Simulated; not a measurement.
**Na3Ga (Pm-3m): equation of state with a fit in Python**

Where is the equilibrium volume of Na3Ga (Pm-3m), and how stiff is it? The task is an equation of state with a fit, for Na3Ga (Pm-3m).

Program: an electronic-structure code through its Python package. Level of theory: DFT r2SCAN, plane waves, PAW. These are calculated values, not measurements.

## (1) Starting point

It takes space group Pm-3m (No. 221, cubic). Conventional cell: a = 4.832 Å, b = 4.832 Å, c = 4.832 Å, α = 90.00°, β = 90.00°, γ = 90.00°. Around Na (site symmetry 4/mmm) lie 8 Na at 3.42 Å and 4 Ga at 3.42 Å. Around Ga (site symmetry m-3m) lie 12 Na at 3.42 Å.

No structure file is read: the coordinates are typed or built in the script.

## (2) The script

The input, na3ga.py:

```python
"""Bulk modulus of Na3Ga from an E(V) curve."""

import warnings

import dft as az
from ase.eos import EquationOfState
from ase.units import GPa
import numpy as np

VECTORS = np.array([
    [4.831935, 0.0, 0.0],
    [0.0, 4.831935, 0.0],
    [0.0, 0.0, 4.831935],
])
SITES = [
    ("Na", (0.5, 0.0, 0.5)),
    ("Na", (0.0, 0.5, 0.5)),
    ("Na", (0.5, 0.5, 0.0)),
    ("Ga", (0.0, 0.0, 0.0)),
]


def crystal_on(cell):
    crystal = az.Crystal(lattice=az.Lattice.of(cell))
    for symbol, position in SITES:
        crystal = crystal.atom(symbol, position)
    return crystal

warnings.simplefilter("ignore", az.DeckWarning)

# uniform scaling of the cell
volumes, energies, pressures = [], [], []
for scale in np.linspace(0.92, 1.08, 7):
    cell = VECTORS * scale ** (1 / 3)
    calc = (
        crystal_on(cell).calculation()
        .functional(az.Functional.R2SCAN)
        .basis(500, xc_grid=1)  # plane waves up to this kinetic energy
        .accuracy("low")
        .occupations(az.OccupationsMethod.COLD, width=0.1)  # fractional filling near the Fermi level
        .mixing("anderson")
        .eigensolver("davidson", full_accuracy=True)
        .scf(extra_bands=12)
        .kpoints(5, 5, 5)  # the mesh must be finer for metals
        .stress()
    )
    report = calc.run(threads=1, pin="off").report
    volumes.append(abs(np.linalg.det(cell)) / len(SITES))
    energies.append(report["free_energy_ev"] / len(SITES))
    pressures.append(np.trace(report["stress_gpa"]) / 3)
    print(f"V = {volumes[-1]:8.4f} A^3/atom  F = {energies[-1]:.5f} eV/atom  P = {pressures[-1]:8.3f} GPa")

eos = EquationOfState(volumes, energies, eos="sj")
v0, e0, bulk = eos.fit()
print(f"V0 = {v0:.4f} A^3/atom, E0 = {e0:.5f} eV/atom, B = {bulk / GPa:.1f} GPa")
eos.plot("eos.png")
```

## (3) The calls as engine input

The package turns the script's settings into the engine's input (first run):

```yaml
crystal:
  lattice:
    - [4.699485990015807, 0.0, 0.0]
    - [0.0, 4.699485990015807, 0.0]
    - [0.0, 0.0, 4.699485990015807]
  atoms:
    - { symbol: Na, position: [0.5, 0.0, 0.5] }
    - { symbol: Na, position: [0.0, 0.5, 0.5] }
    - { symbol: Na, position: [0.5, 0.5, 0.0] }
    - { symbol: Ga, position: [0.0, 0.0, 0.0] }
accuracy: low
basis:
  ecutwfc: 500.0
  xc_grid: 1
kpoints:
  mp_grid:
    grid: [5, 5, 5]
hamiltonian:
  xc: r2scan
scf:
  n_extra_bands: 12
  mixing:
    algorithm: anderson
  occupations:
    method: cold
    width: 0.1
  eigensolver:
    kind: davidson
    full_accuracy: true
output:
  stress: true
```

## (4) Running it

Launch:

```console
$ python na3ga.py
```

Output:

```text
V =  25.9472 A^3/atom  F = -2063.96107 eV/atom  P =    0.939 GPa
V =  26.6993 A^3/atom  F = -2063.96430 eV/atom  P =    0.448 GPa
V =  27.4514 A^3/atom  F = -2063.96538 eV/atom  P =    0.025 GPa
V =  28.2035 A^3/atom  F = -2063.96463 eV/atom  P =   -0.336 GPa
V =  28.9556 A^3/atom  F = -2063.96231 eV/atom  P =   -0.643 GPa
V =  29.7077 A^3/atom  F = -2063.95866 eV/atom  P =   -0.907 GPa
V =  30.4598 A^3/atom  F = -2063.95346 eV/atom  P =   -1.166 GPa
V0 = 27.5239 A^3/atom, E0 = -2063.96538 eV/atom, B = 14.0 GPa
```

It took 46 s on 1 thread of Arm Neoverse V2, shared host; peak memory 0.44 GiB.

## (5) What changed from run to run

The engine's inputs for some of the other runs:

Run 4, against run 1:

```diff
@@ -3,3 +3,3 @@
-    - [4.699485990015807, 0.0, 0.0]
-    - [0.0, 4.699485990015807, 0.0]
-    - [0.0, 0.0, 4.699485990015807]
+    - [4.831935, 0.0, 0.0]
+    - [0.0, 4.831935, 0.0]
+    - [0.0, 0.0, 4.831935]
```

Run 5, against run 1:

```diff
@@ -3,3 +3,3 @@
-    - [4.699485990015807, 0.0, 0.0]
-    - [0.0, 4.699485990015807, 0.0]
-    - [0.0, 0.0, 4.699485990015807]
+    - [4.874509308226775, 0.0, 0.0]
+    - [0.0, 4.874509308226775, 0.0]
+    - [0.0, 0.0, 4.874509308226775]
```

Run 7, against run 1:

```diff
@@ -3,3 +3,3 @@
-    - [4.699485990015807, 0.0, 0.0]
-    - [0.0, 4.699485990015807, 0.0]
-    - [0.0, 0.0, 4.699485990015807]
+    - [4.957495575543159, 0.0, 0.0]
+    - [0.0, 4.957495575543159, 0.0]
+    - [0.0, 0.0, 4.957495575543159]
```

Lines on the test bed's own set-up are left out of the output.

## (6) The runs side by side

One row for each of the 7 runs:

```csv
run,volume (Å³/atom),energy from run 3 (meV/atom),pressure (GPa),SCF cycles,CPU time (s)
1,25.947,4.31,0.94,7,6.3
2,26.699,1.08,0.45,7,6
3,27.451,0.00,0.02,7,6.1
4,28.204,0.75,-0.34,7,6.1
5,28.956,3.07,-0.64,7,6.1
6,29.708,6.72,-0.91,7,6.2
7,30.460,11.92,-1.17,7,7.2
```

Energies are free energies F = E - TS of the smeared occupations. 

## (7) Summary of results

| quantity | value |
| --- | --- |
| runs compared | 7 |
| range of energy | 11.92 meV/atom |
| lowest point, volume (Å³/atom) | 27.451 |
| equilibrium volume (fit) | 27.52 Å³/atom |
| bulk modulus (fit) | 14 GPa |

**Reading.** A third-order Birch-Murnaghan fit through the 7 points (the script's own form differs a little) has its minimum at 27.52 Å³ an atom, 2.4 % below the typed cell, with a bulk modulus of 14 GPa. From that minimum the energy rises by 4.3 meV an atom on the compressed side and 11.9 meV on the expanded side. Notes:
- For a metal this k-point mesh is coarse: on a finer one energies can move by several to tens of meV an atom and pressures by half a GPa or more, differences at one mesh by less.
- xc_grid=1 is under the default for a meta-GGA and makes forces and stresses depend on the grid.
- Pressure is positive in compression.
- This cell is a computed structure, which may not be the phase found in nature.
